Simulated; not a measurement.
# FePt3: magnetic states, part 2 of 2

This session on FePt3 sets out to test the held total moment.

DFT PBEsol, scalar-relativistic, plane waves, PAW. Earlier steps stand in the parts before.

### 7 Held total moment set to 2.5 μB

input.yaml

```yaml
crystal:
  lattice:
    - [3.864, 0.0, 0.0]
    - [0.0, 3.864, 0.0]
    - [0.0, 0.0, 3.864]
  atoms:
    - { symbol: Fe, position: [0.0, 0.0, 0.0] }
    - { symbol: Pt, position: [0.0, 0.5, 0.5] }
    - { symbol: Pt, position: [0.5, 0.0, 0.5] }
    - { symbol: Pt, position: [0.5, 0.5, 0.0] }
basis:
  ecutwfc: 420
kpoints:
  mp_grid: { grid: [12, 12, 12] }
hamiltonian:
  xc: pbesol
scf:
  occupations: { method: gaussian, width: 0.1 }
  lower_state_search: "off"
output:
  forces: true
  stress: true
  eigenvalues: true
magnetization:
  spin_polarized: true
  initial_magnetization: 2.5
  spin_locking: { lock_magnetization: hard }
```

On the command line:

```
dft run input.yaml --threads 1 --pin off --max-ram 2560MiB --backend cpu --events-out ev --progress --plain --runs-dir out
```

The log of the run, cut to the lines that bear on the results:

```text
Warning: output.stress: scf.convergence.dr2_threshold = 1e-7 eV (the SCF's general default) is looser than the 4e-10 eV advised for a printed stress (1e-10 eV for each atom of the cell: 4). What an SCF threshold leaves in a stress goes as its square root, and in the free energy as the [...]
Warning: RAYON_NUM_THREADS=1 ignored (pool sized by the plan → 1); use --threads N
[...]
Pseudopotentials: kind: paw
Pseudopotential: Fe, paw, valence charge 16, recommended cutoff 420 eV (normal), Fe.paw
Pseudopotential: Pt, paw, valence charge 18, recommended cutoff 420 eV (normal), Pt.paw
Functional definition: PBEsol
[...]
Crystal: 4 atoms, lattice volume = 57.691 Å³
Basis set: ecut = 420 eV, 1141 PW (Γ), exchange–correlation on 54×54×54 points (8 copies of the dense FFT grid, shifted against one another)
Bands: 44, of which v1, the nominal top of the filled ones, is band 35 counted from 1 (34 counted from 0)
Symmetry: 48 space group operations
Space group: Pm-3m (ITA 221), of the structure as read, at distance tolerance 3.9e-5 Å
[...]
Magnetization: 2.5000 μB (36.2500 up, 33.7500 down)
Absolute magnetization: 3.4041 μB (∫|ρ↑−ρ↓|, with the PAW one-centre terms)
Spin contamination: 0.7755 ħ² per cell (⟨S²⟩ above its minimum at these occupations)
Per-site moments (μB) at R_I (Å): [(2.856348832529835, 1.127057498533238), (-0.08846035038911876, 1.127057498533238), (-0.08846035038911856, 1.127057498533238), (-0.08846035038911856, 1.127057498533238)]
Free energy (F): -41600.724613 eV
[...]
E sigma→0 (E₀):  -41600.708314 eV
Entropy (-TS):   -0.032598 eV (-8.150 meV/atom)
Fermi energy:    22.054277 (↑ 21.717408, ↓ 22.391146) eV
[...]
--- Forces (eV/Å), atoms counted from 1 ---
  atom   1  Fe    -0.00000000     0.00000000    -0.00000000
  atom   2  Pt     0.00000000     0.00000000     0.00000000
  atom   3  Pt    -0.00000000    -0.00000000    -0.00000000
  atom   4  Pt    -0.00000000    -0.00000000     0.00000000
[...]
--- Stress (GPa, compression-positive) ---
       -2.918366       0.000000       0.000000
        0.000000      -2.918366       0.000000
        0.000000       0.000000      -2.918366
  P = ⅓ Tr σ = -2.9184 GPa (-29.184 kbar)
--- Band table (eV; the first three rows and the last of 168) ---
[...]
```

Wall time 16 s (1 thread of AMD EPYC 9R45 (Zen 5), shared host); peak memory 0.61 GiB.

Result: -10400.1771 eV/atom at zero smearing, pressure -2.92 GPa and no gap on the mesh. Site moments in spheres: Fe +2.86, Pt -0.09 (×3) μB; cell moment 2.50 μB.

### 8 Held total moment: 3.12 μB

input.yaml: that of step 7 with these lines changed.

```diff
@@ -25,3 +25,3 @@
   spin_polarized: true
-  initial_magnetization: 2.5
+  initial_magnetization: 3.12
   spin_locking: { lock_magnetization: hard }
```

On the command line:

```
dft run input.yaml --threads 1 --pin off --max-ram 2560MiB --backend cpu --events-out ev --progress --plain --runs-dir out
```

The log of the run, cut to the lines that bear on the results:

```text
[...]
SCF converged after 16 iterations
Stability checked in part: among states of this total moment the steps that led to this state did not find it unstable. No probe was made; neither looks for a lower state of another moment (fixed_total_moment; see scf.lower_state_search)
an eigenvalue changed by more than its tolerance at an iteration that met the thresholds in force, so the SCF went on 1 time: the last check found none over its tolerance
Magnetization: 3.1200 μB (36.5600 up, 33.4400 down)
Absolute magnetization: 3.4176 μB (∫|ρ↑−ρ↓|, with the PAW one-centre terms)
Spin contamination: 0.4806 ħ² per cell (⟨S²⟩ above its minimum at these occupations)
Per-site moments (μB) at R_I (Å): [(3.022051994825801, 1.127057498533238), (0.057495606978999754, 1.127057498533238), (0.05749560697899968, 1.127057498533238), (0.05749560697899913, 1.127057498533238)]
Free energy (F): -41600.889067 eV
[...]
E sigma→0 (E₀):  -41600.873595 eV
Entropy (-TS):   -0.030944 eV (-7.736 meV/atom)
Fermi energy:    22.107186 (↑ 21.910841, ↓ 22.303531) eV
[...]
--- Forces (eV/Å), atoms counted from 1 ---
  atom   1  Fe    -0.00000000     0.00000000    -0.00000000
  atom   2  Pt     0.00000000     0.00000000     0.00000000
  atom   3  Pt     0.00000000    -0.00000000     0.00000000
  atom   4  Pt     0.00000000    -0.00000000     0.00000000
[...]
--- Stress (GPa, compression-positive) ---
       -2.463480       0.000000       0.000000
        0.000000      -2.463480       0.000000
        0.000000       0.000000      -2.463480
  P = ⅓ Tr σ = -2.4635 GPa (-24.635 kbar)
--- Band table (eV; the first three rows and the last of 168) ---
[...]
```

It took 13 s on 1 thread of AMD EPYC 9R45 (Zen 5), shared host; peak memory 0.61 GiB.

Read-out: -10400.2184 eV/atom at zero smearing, pressure -2.46 GPa and no gap on the mesh. Site moments in spheres: Fe +3.02, Pt +0.06 (×3) μB; cell moment 3.12 μB.

### 9 Held total moment: 3.75 μB

input.yaml: that of step 8 with these lines changed.

```diff
@@ -25,3 +25,3 @@
   spin_polarized: true
-  initial_magnetization: 3.12
+  initial_magnetization: 3.75
   spin_locking: { lock_magnetization: hard }
```

On the command line:

```
dft run input.yaml --threads 1 --pin off --max-ram 2560MiB --backend cpu --events-out ev --progress --plain --runs-dir out
```

The log of the run, cut to the lines that bear on the results:

```text
[...]
SCF converged after 13 iterations
Stability checked in part: among states of this total moment the steps that led to this state did not find it unstable. No probe was made; neither looks for a lower state of another moment (fixed_total_moment; see scf.lower_state_search)
Magnetization: 3.7500 μB (36.8750 up, 33.1250 down)
Absolute magnetization: 3.9315 μB (∫|ρ↑−ρ↓|, with the PAW one-centre terms)
Spin contamination: 0.2154 ħ² per cell (⟨S²⟩ above its minimum at these occupations)
Per-site moments (μB) at R_I (Å): [(3.1559596963255205, 1.127057498533238), (0.2156874867452442, 1.127057498533238), (0.21568748674524446, 1.127057498533238), (0.2156874867452448, 1.127057498533238)]
Free energy (F): -41600.979717 eV
[...]
E sigma→0 (E₀):  -41600.963026 eV
Entropy (-TS):   -0.033382 eV (-8.345 meV/atom)
Fermi energy:    22.116448 (↑ 22.016280, ↓ 22.216617) eV
[...]
--- Forces (eV/Å), atoms counted from 1 ---
  atom   1  Fe    -0.00000000     0.00000000     0.00000000
  atom   2  Pt     0.00000000     0.00000000     0.00000000
  atom   3  Pt     0.00000000    -0.00000000    -0.00000000
  atom   4  Pt     0.00000000    -0.00000000     0.00000000
[...]
--- Stress (GPa, compression-positive) ---
       -1.767881       0.000000       0.000000
        0.000000      -1.767881       0.000000
        0.000000       0.000000      -1.767881
  P = ⅓ Tr σ = -1.7679 GPa (-17.679 kbar)
--- Band table (eV; the first three rows and the last of 168) ---
[...]
```

It took 11 s on 1 thread of AMD EPYC 9R45 (Zen 5), shared host; peak memory 0.61 GiB.

Read-out: -10400.2408 eV/atom at zero smearing, pressure -1.77 GPa and no gap on the mesh. Site moments in spheres: Fe +3.16, Pt +0.22 (×3) μB; cell moment 3.75 μB.

### 10 Held total moment: 4.38 μB

input.yaml: that of step 9 with these lines changed.

```diff
@@ -25,3 +25,3 @@
   spin_polarized: true
-  initial_magnetization: 3.75
+  initial_magnetization: 4.38
   spin_locking: { lock_magnetization: hard }
```

On the command line:

```
dft run input.yaml --threads 1 --pin off --max-ram 2560MiB --backend cpu --events-out ev --progress --plain --runs-dir out
```

The log of the run, cut to the lines that bear on the results:

```text
Warning: output.stress: scf.convergence.dr2_threshold = 1e-7 eV (the SCF's general default) is looser than the 4e-10 eV advised for a printed stress (1e-10 eV for each atom of the cell: 4). What an SCF threshold leaves in a stress goes as its square root, and in the free energy as the [...]
Warning: RAYON_NUM_THREADS=1 ignored (pool sized by the plan → 1); use --threads N
[...]
[... 4 set-up lines as earlier in the session ...]
[...]
Crystal: 4 atoms, lattice volume = 57.691 Å³
Basis set: ecut = 420 eV, 1141 PW (Γ), exchange–correlation on 54×54×54 points (8 copies of the dense FFT grid, shifted against one another)
Bands: 45, of which v1, the nominal top of the filled ones, is band 35 counted from 1 (34 counted from 0)
[... 2 set-up lines as earlier in the session ...]
[...]
Magnetization: 4.3800 μB (37.1900 up, 32.8100 down)
Absolute magnetization: 4.5118 μB (∫|ρ↑−ρ↓|, with the PAW one-centre terms)
Spin contamination: 0.0961 ħ² per cell (⟨S²⟩ above its minimum at these occupations)
Per-site moments (μB) at R_I (Å): [(3.264514501476442, 1.127057498533238), (0.38169421060625097, 1.127057498533238), (0.3816942106062509, 1.127057498533238), (0.3816942106062507, 1.127057498533238)]
Free energy (F): -41601.013900 eV
[...]
E sigma→0 (E₀):  -41601.003517 eV
Entropy (-TS):   -0.020765 eV (-5.191 meV/atom)
Fermi energy:    22.130050 (↑ 22.136165, ↓ 22.123935) eV
[...]
--- Forces (eV/Å), atoms counted from 1 ---
  atom   1  Fe     0.00000000    -0.00000000    -0.00000000
  atom   2  Pt     0.00000000    -0.00000000    -0.00000000
  atom   3  Pt     0.00000000    -0.00000000     0.00000000
  atom   4  Pt     0.00000000     0.00000000     0.00000000
[...]
--- Stress (GPa, compression-positive) ---
       -0.917930       0.000000       0.000000
        0.000000      -0.917930       0.000000
        0.000000       0.000000      -0.917930
  P = ⅓ Tr σ = -0.9179 GPa (-9.179 kbar)
--- Band table (eV; the first three rows and the last of 168) ---
[...]
```

Wall time 9.9 s (1 thread of AMD EPYC 9R45 (Zen 5), shared host); peak memory 0.62 GiB.

Read-out: -10400.2509 eV/atom at zero smearing, pressure -0.92 GPa and no gap on the mesh. Site moments in spheres: Fe +3.26, Pt +0.38 (×3) μB; cell moment 4.38 μB.

### 11 Held total moment set to 5 μB

input.yaml: that of step 10 with these lines changed.

```diff
@@ -25,3 +25,3 @@
   spin_polarized: true
-  initial_magnetization: 4.38
+  initial_magnetization: 5.0
   spin_locking: { lock_magnetization: hard }
```

On the command line:

```
dft run input.yaml --threads 1 --pin off --max-ram 2560MiB --backend cpu --events-out ev --progress --plain --runs-dir out
```

The log of the run, cut to the lines that bear on the results:

```text
[...]
SCF converged after 12 iterations
Stability checked in part: among states of this total moment the steps that led to this state did not find it unstable. No probe was made; neither looks for a lower state of another moment (fixed_total_moment; see scf.lower_state_search)
Magnetization: 5.0000 μB (37.5000 up, 32.5000 down)
Absolute magnetization: 5.0987 μB (∫|ρ↑−ρ↓|, with the PAW one-centre terms)
Spin contamination: 0.0726 ħ² per cell (⟨S²⟩ above its minimum at these occupations)
Per-site moments (μB) at R_I (Å): [(3.3436859126143204, 1.127057498533238), (0.5530709893470189, 1.127057498533238), (0.5530709893470198, 1.127057498533238), (0.5530709893470188, 1.127057498533238)]
Free energy (F): -41600.947463 eV
[...]
E sigma→0 (E₀):  -41600.940120 eV
Entropy (-TS):   -0.014685 eV (-3.671 meV/atom)
Fermi energy:    22.206706 (↑ 22.414583, ↓ 21.998830) eV
[...]
--- Forces (eV/Å), atoms counted from 1 ---
  atom   1  Fe    -0.00000000    -0.00000000    -0.00000000
  atom   2  Pt     0.00000000    -0.00000000    -0.00000000
  atom   3  Pt     0.00000000    -0.00000000     0.00000000
  atom   4  Pt     0.00000000    -0.00000000     0.00000000
[...]
--- Stress (GPa, compression-positive) ---
        0.332097       0.000000       0.000000
        0.000000       0.332097       0.000000
        0.000000       0.000000       0.332097
  P = ⅓ Tr σ = 0.3321 GPa (3.321 kbar)
--- Band table (eV; the first three rows and the last of 168) ---
[...]
```

Wall time 9.2 s (1 thread of AMD EPYC 9R45 (Zen 5), shared host); peak memory 0.58 GiB.

Result: -10400.2350 eV/atom at zero smearing, pressure 0.33 GPa and no gap on the mesh. Site moments in spheres: Fe +3.34, Pt +0.55 (×3) μB; cell moment 5.00 μB.

### 12 Summary: the held total moment

The total moment of the cell is held at each value, at fixed atoms.

```csv
held moment (μB/cell),energy above the lowest (meV/atom),pressure (GPa)
0.00,250,-10.5
0.62,233,-8.8
1.25,193,-6.2
1.88,134,-3.9
2.50,73.8,-2.9
3.12,32.5,-2.5
3.75,10.1,-1.8
4.38,0.00,-0.9
5.00,15.8,0.3
```

### 13 Results

The summary covers parts 1 to 2.

| quantity | value |
| --- | --- |
| held moment of lowest energy | 4.38 μB/cell |

In words: The energy is lowest at 4.38 μB per cell on this grid, 250 meV/atom under the state without net moment. The pressure climbs by 10.8 GPa from the first to the last point: a larger moment wants a larger cell. The runs treat Pt without spin-orbit coupling.
